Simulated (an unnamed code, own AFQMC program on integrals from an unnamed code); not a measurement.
# The silicon atom (triplet): AFQMC on the coupled-cluster ladder, def2-SVP

How near does AFQMC come to the top of the ladder for the silicon atom (triplet)?

Program: unnamed code, Gaussian basis, and an in-house AFQMC program on its integrals; all values are calculated. Level of theory: def2-SVP, frozen cores. These are calculated values, not measurements.

The runs, in order: Full CI; PBE (unrestricted); r2SCAN (unrestricted); PBE0 (unrestricted); B3LYP (unrestricted); wB97M-V (unrestricted); B2PLYP (unrestricted); CCSD(T) on UHF; Full CI; Full CI (quintet); CCSDT(Q) on UHF; Phaseless AFQMC, CISD trial on UHF; Phaseless AFQMC, single-determinant trial on UHF; Free-projection AFQMC, CISD trial on UHF.

**1. The atom**

A free atom, in its lowest state of this spin that the program finds.

1 atom, charge 0, spin multiplicity 3.

**2. Full CI**

in.yaml

```yaml
crystal:
  periodic: [false, false, false]
  atoms:
    - {symbol: Si, position_ang: [0.000000, 0.000000, 0.000000]}
basis:
  gaussian: {orbitals: def2-SVP}
magnetization: {spin_polarized: false, initial_magnetization: 2}
correlation: {method: fci, electrons: outside_noble_gas}
```

Launch:

```console
$ dft run in.yaml --threads 1 --pin off --events-out ev --progress --plain --max-ram 24576MiB --backend cuda --devices 0, --max-vram 18GiB
```

What it wrote:

```text
Functional definition: HF
  name "HF"
  cite "Fock, Z. Phys. 61, 126 (1930) doi:10.1007/BF01340294"
  parent pbe
  exchange = exact_x
  correlation = 0
131 factors; integrals over basis functions are off by at most 2.4e-8 eV
mean field evaluation 1: about -7857.1227 eV, gradient 3.4e0 eV
mean field evaluation 2: about -7857.1227 eV, gradient 3.4e0 eV
mean field evaluation 4: about -7857.2817 eV, gradient 2.3e-1 eV
mean field evaluation 8: about -7857.2829 eV, gradient 8.6e-7 eV
mean field evaluation 16: about -7857.2829 eV, gradient 2.2e-3 eV
mean field evaluation 32: about -7857.2829 eV, gradient 2.1e-3 eV
mean field -7857.28285741 eV, -288.7498191523 hartree, gradient 2.8e-6 eV, S^2 2.000000; 3 other end points of the search recorded, 0 dependent functions left out
5 core orbitals not correlated: weight in the atoms' cores, before any rotation towards them, 1.000 or more for the frozen orbitals, at most 0.000 for the correlated occupied ones
reference -7857.28285741 eV, -288.7498191523 hartree; 3, 1 occupied and 10, 12 virtual orbitals, 131 factors
state -7859.08258900 eV, -288.8159580682 hartree
Total energy: -7859.08258900 eV, -288.8159580682 hartree
```

It took 79 s on 1 × NVIDIA H100 80GB HBM3 with 1 thread of AMD EPYC 7R13 (Zen 3), shared host.

From the report: 756 determinants, symmetry B2g.

**3. PBE (unrestricted)**

in.yaml

```yaml
crystal:
  periodic: [false, false, false]
  atoms:
    - {symbol: Si, position_ang: [0.000000, 0.000000, 0.000000]}
basis:
  gaussian: {orbitals: def2-SVP}
magnetization: {spin_polarized: true, initial_magnetization: 2}
hamiltonian: {xc: {name: PBE}}
output: {orbitals: {seedname: orbitals}}
```

Launch:

```console
$ dft run in.yaml --threads 1 --pin off --events-out ev --progress --plain --max-ram 8192MiB --backend cpu
```

What it wrote:

```text
Functional definition: PBE
  name "PBE"
  cite "Perdew, Burke & Ernzerhof, Phys. Rev. Lett. 77, 3865 (1996) doi:10.1103/PhysRevLett.77.3865"
  parent pbe
  parameter kappa = 0.804
  parameter beta = 0.06672455060314922
  exchange = pbe_x(kappa = kappa, mu = beta*pi^2/3)
  correlation = pbe_c(beta = beta)
163 factors; their error is unknown
mean field evaluation 1: about -7867.4277 eV, gradient 2.3e0 eV
mean field evaluation 2: about -7867.4899 eV, gradient 8.5e-1 eV
mean field evaluation 4: about -7867.4962 eV, gradient 1.5e-2 eV
mean field evaluation 8: about -7867.4692 eV, gradient 2.4e-5 eV
mean field evaluation 16: about -7867.3582 eV, gradient 2.9e0 eV
mean field -7867.46922345 eV, -289.1241611995 hartree, gradient 2.4e-5 eV, S^2 2.002736; 2 other end points of the search recorded, 0 dependent functions left out
reference -7867.46924523 eV, -289.1241619999 hartree; 8, 6 occupied and 10, 12 virtual orbitals, 163 factors
Total energy: -7867.46924523 eV, -289.1241619999 hartree
```

It took 0.36 s on 1 thread of AMD EPYC 7R13 (Zen 3), shared host.

From the report: ⟨S²⟩ of the determinant 2.003 (pure triplet: 2.00).

**4. r2SCAN (unrestricted)**

Changes to in.yaml since step 3:

```diff
@@ -7,3 +7,2 @@
 magnetization: {spin_polarized: true, initial_magnetization: 2}
-hamiltonian: {xc: {name: PBE}}
-output: {orbitals: {seedname: orbitals}}
+hamiltonian: {xc: {name: r2SCAN}}
```

The command is unchanged.

What it wrote, cut to the lines that bear on the results:

```text
Functional definition: r2SCAN
  name "r2SCAN"
  cite "Furness, Kaplan, Ning, Perdew & Sun, J. Phys. Chem. Lett. 11, 8208 (2020) doi:10.1021/acs.jpclett.0c02405"
  cite "Furness, Kaplan, Ning, Perdew & Sun, J. Phys. Chem. Lett. 11, 9248 (2020) doi:10.1021/acs.jpclett.0c03077"
  parent r2scan
[...]
163 factors; their error is unknown
[...]
mean field -7870.75191953 eV, -289.2447980554 hartree, gradient 9.7e-6 eV, S^2 2.006223; 10 other end points of the search recorded, 0 dependent functions left out
reference -7870.75192693 eV, -289.2447983275 hartree; 8, 6 occupied and 10, 12 virtual orbitals, 163 factors
Total energy: -7870.75192693 eV, -289.2447983275 hartree
```

Wall time 2 s (1 thread of AMD EPYC 7R13 (Zen 3), shared host).

From the report: ⟨S²⟩ of the determinant 2.006 (pure triplet: 2.00).

**5. PBE0 (unrestricted)**

Changes to in.yaml since step 4:

```diff
@@ -7,2 +7,3 @@
 magnetization: {spin_polarized: true, initial_magnetization: 2}
-hamiltonian: {xc: {name: r2SCAN}}
+hamiltonian: {xc: {name: PBE0}}
+output: {orbitals: {seedname: orbitals}}
```

Same command.

What it wrote:

```text
Functional definition: PBE0
  name "PBE0"
  cite "Adamo & Barone, J. Chem. Phys. 110, 6158 (1999) doi:10.1063/1.478522"
  cite "Perdew, Burke & Ernzerhof, Phys. Rev. Lett. 77, 3865 (1996) doi:10.1103/PhysRevLett.77.3865"
  parent pbe
  parameter a = 0.25
  parameter kappa = 0.804
  parameter beta = 0.06672455060314922
  exchange = (1 - a)*pbe_x(kappa = kappa, mu = beta*pi^2/3) + a*exact_x
  correlation = pbe_c(beta = beta)
98 factors; integrals over basis functions are off by at most 5.2e-5 eV
mean field evaluation 1: about -7868.1710 eV, gradient 2.0e0 eV
mean field evaluation 2: about -7868.2210 eV, gradient 4.8e-1 eV
mean field evaluation 4: about -7868.2251 eV, gradient 1.3e-1 eV
mean field evaluation 8: about -7868.2252 eV, gradient 2.8e-4 eV
mean field -7868.22519309 eV, -289.1519425715 hartree, gradient 5.5e-5 eV, S^2 2.003691; 0 other end points of the search recorded, 0 dependent functions left out
reference -7868.22520945 eV, -289.1519431728 hartree; 8, 6 occupied and 10, 12 virtual orbitals, 98 factors
Total energy: -7868.22520945 eV, -289.1519431728 hartree
```

Wall time 0.24 s (1 thread of AMD EPYC 7R13 (Zen 3), shared host).

From the report: ⟨S²⟩ of the determinant 2.004 (pure triplet: 2.00).

**6. B3LYP (unrestricted)**

Changes to in.yaml since step 5:

```diff
@@ -7,3 +7,2 @@
 magnetization: {spin_polarized: true, initial_magnetization: 2}
-hamiltonian: {xc: {name: PBE0}}
-output: {orbitals: {seedname: orbitals}}
+hamiltonian: {xc: {name: B3LYP}}
```

Same command.

What it wrote, cut to the lines that bear on the results:

```text
Functional definition: B3LYP
  name "B3LYP"
  cite "Stephens, Devlin, Chabalowski & Frisch, J. Phys. Chem. 98, 11623 (1994) doi:10.1021/j100096a001"
  cite "Becke, Phys. Rev. A 38, 3098 (1988) doi:10.1103/PhysRevA.38.3098"
  cite "Lee, Yang & Parr, Phys. Rev. B 37, 785 (1988) doi:10.1103/PhysRevB.37.785"
  cite "Vosko, Wilk & Nusair, Can. J. Phys. 58, 1200 (1980) doi:10.1139/p80-159"
[...]
98 factors; integrals over basis functions are off by at most 5.2e-5 eV
[...]
mean field -7872.08202504 eV, -289.2936785314 hartree, gradient 6.8e-5 eV, S^2 2.002729; 1 other end points of the search recorded, 0 dependent functions left out
reference -7872.08217340 eV, -289.2936839835 hartree; 8, 6 occupied and 10, 12 virtual orbitals, 98 factors
Total energy: -7872.08217340 eV, -289.2936839835 hartree
```

Wall time 0.39 s (1 thread of AMD EPYC 7R13 (Zen 3), shared host).

From the report: ⟨S²⟩ of the determinant 2.003 (pure triplet: 2.00).

**7. wB97M-V (unrestricted)**

Changes to in.yaml since step 6:

```diff
@@ -7,2 +7,3 @@
 magnetization: {spin_polarized: true, initial_magnetization: 2}
-hamiltonian: {xc: {name: B3LYP}}
+hamiltonian: {xc: {name: wB97M-V}}
+output: {orbitals: {seedname: orbitals}}
```

Same command.

What it wrote, cut to the lines that bear on the results:

```text
Functional definition: wB97M-V
  name "wB97M-V"
  cite "Mardirossian & Head-Gordon, J. Chem. Phys. 144, 214110 (2016) doi:10.1063/1.4952647"
  cite "Becke, J. Chem. Phys. 107, 8554 (1997) doi:10.1063/1.475007"
  cite "Vydrov & Van Voorhis, J. Chem. Phys. 133, 244103 (2010) doi:10.1063/1.3521275"
  # Of w^i u^j: cxij and so on, Table III.
[...]
  gx(w, u) = 1 - cx + cx01*u + cx10*w
  gss(w, u) = css00 + css04*u^4 + css10*w + css20*w^2 + css43*w^4*u^3
  gos(w, u) = cos00 + cos10*w + (cos20 + cos21*u)*w^2 + (cos60 + cos61*u)*w^6
[...]
      + integral(e_c_pw_mod_opposite_spin*gos(b97_w_opposite, b97_u_opposite)) + vv10(b, c)
98 factors; integrals over basis functions are off by at most 5.2e-5 eV
45 factors; integrals over basis functions are off by at most 2.4e-5 eV
[...]
mean field -7871.01192584 eV, -289.2543531112 hartree, gradient 2.3e-5 eV, S^2 2.000757; 0 other end points of the search recorded, 0 dependent functions left out
reference -7871.01194793 eV, -289.2543539231 hartree; 8, 6 occupied and 10, 12 virtual orbitals, 98 factors
Total energy: -7871.01194793 eV, -289.2543539231 hartree
```

Run time: 0.85 s. Hardware: 1 thread of AMD EPYC 7R13 (Zen 3), shared host.

From the report: ⟨S²⟩ of the determinant 2.001 (pure triplet: 2.00).

**8. B2PLYP (unrestricted)**

Changes to in.yaml since step 7:

```diff
@@ -7,3 +7,3 @@
 magnetization: {spin_polarized: true, initial_magnetization: 2}
-hamiltonian: {xc: {name: wB97M-V}}
-output: {orbitals: {seedname: orbitals}}
+hamiltonian: {xc: {name: B2PLYP}}
+correlation: {electrons: outside_noble_gas}
```

Launched as before.

What it wrote, cut to the lines that bear on the results:

```text
Functional definition: B2PLYP
  name "B2PLYP"
  cite "Grimme, J. Chem. Phys. 124, 034108 (2006) doi:10.1063/1.2148954"
  cite "Becke, Phys. Rev. A 38, 3098 (1988) doi:10.1103/PhysRevA.38.3098"
  cite "Lee, Yang & Parr, Phys. Rev. B 37, 785 (1988) doi:10.1103/PhysRevB.37.785"
[...]
98 factors; integrals over basis functions are off by at most 5.2e-5 eV
[...]
mean field -7867.80417455 eV, -289.1364704255 hartree, gradient 8.1e-6 eV, S^2 2.004644; 0 other end points of the search recorded, 0 dependent functions left out
5 core orbitals not correlated: weight in the atoms' cores, before any rotation towards them, 1.000 or more for the frozen orbitals, at most 0.000 for the correlated occupied ones
reference -7867.80426934 eV, -289.1364739091 hartree; 3, 1 occupied and 10, 12 virtual orbitals, 98 factors
second order -1.52362724 eV of doubles, -0.00000000 eV of singles
Total energy: -7868.21564870 eV, -289.1515918215 hartree
```

It took 0.3 s on 1 thread of AMD EPYC 7R13 (Zen 3), shared host.

From the report: ⟨S²⟩ of the determinant 2.005 (pure triplet: 2.00).

**9. CCSD(T) on UHF**

in.yaml

```yaml
crystal:
  periodic: [false, false, false]
  atoms:
    - {symbol: Si, position_ang: [0.000000, 0.000000, 0.000000]}
basis:
  gaussian: {orbitals: def2-SVP}
magnetization: {spin_polarized: true, initial_magnetization: 2}
correlation: {method: ccsd_t, electrons: outside_noble_gas, hamiltonian_folder: ham}
```

Launch:

```console
$ dft run in.yaml --threads 1 --pin off --events-out ev --progress --plain --max-ram 24576MiB --backend cuda --devices 0, --max-vram 18GiB
```

What it wrote, cut to the lines that bear on the results:

```text
Functional definition: HF
  name "HF"
  cite "Fock, Z. Phys. 61, 126 (1930) doi:10.1007/BF01340294"
  parent pbe
[...]
98 factors; integrals over basis functions are off by at most 5.2e-5 eV
[...]
mean field -7857.37290716 eV, -288.7531284196 hartree, gradient 2.5e-6 eV, S^2 2.008908; 4 other end points of the search recorded, 0 dependent functions left out
5 core orbitals not correlated: weight in the atoms' cores, before any rotation towards them, 1.000 or more for the frozen orbitals, at most 0.000 for the correlated occupied ones
reference -7857.37290716 eV, -288.7531284196 hartree; 3, 1 occupied and 10, 12 virtual orbitals, 98 factors
second order -1.18342652 eV of doubles, -0.00000000 eV of singles
cycle   1  -1.51449299 eV  change   -3.3e-1 eV  update   5.3e-2
[...]
cycle   9  -1.67228356 eV  change    1.5e-6 eV  update   2.9e-7
perturbative correction -0.02658705 eV, -0.0009770560 hartree
Total energy: -7859.07177778 eV, -288.8155607631 hartree
```

Run time: 80 s. Hardware: 1 × NVIDIA H100 80GB HBM3 with 1 thread of AMD EPYC 7R13 (Zen 3), shared host.

From the report: ⟨S²⟩ of the determinant 2.009 (pure triplet: 2.00); correlation -1.6989 eV; T1 0.010; largest double amplitude 0.11.

This run also writes the integrals to the folder ham.

**10. Full CI**

in.yaml

```yaml
hamiltonian:
  integrals:
    folder: ../ham
correlation: {method: fci}
```

Launched as before.

What it wrote:

```text
Functional definition: HF
  name "HF"
  cite "Fock, Z. Phys. 61, 126 (1930) doi:10.1007/BF01340294"
  parent pbe
  exchange = exact_x
  correlation = 0
reference -7857.37290716 eV, -288.7531284196 hartree; 3, 1 occupied and 10, 12 virtual orbitals, 98 factors
state -7859.08290439 eV, -288.8159696587 hartree
Total energy: -7859.08290439 eV, -288.8159696587 hartree
```

It took 51 s on 1 × NVIDIA H100 80GB HBM3 with 1 thread of AMD EPYC 7R13 (Zen 3), shared host.

From the report: 471 determinants.

(Part 1 of 2 ends here.)
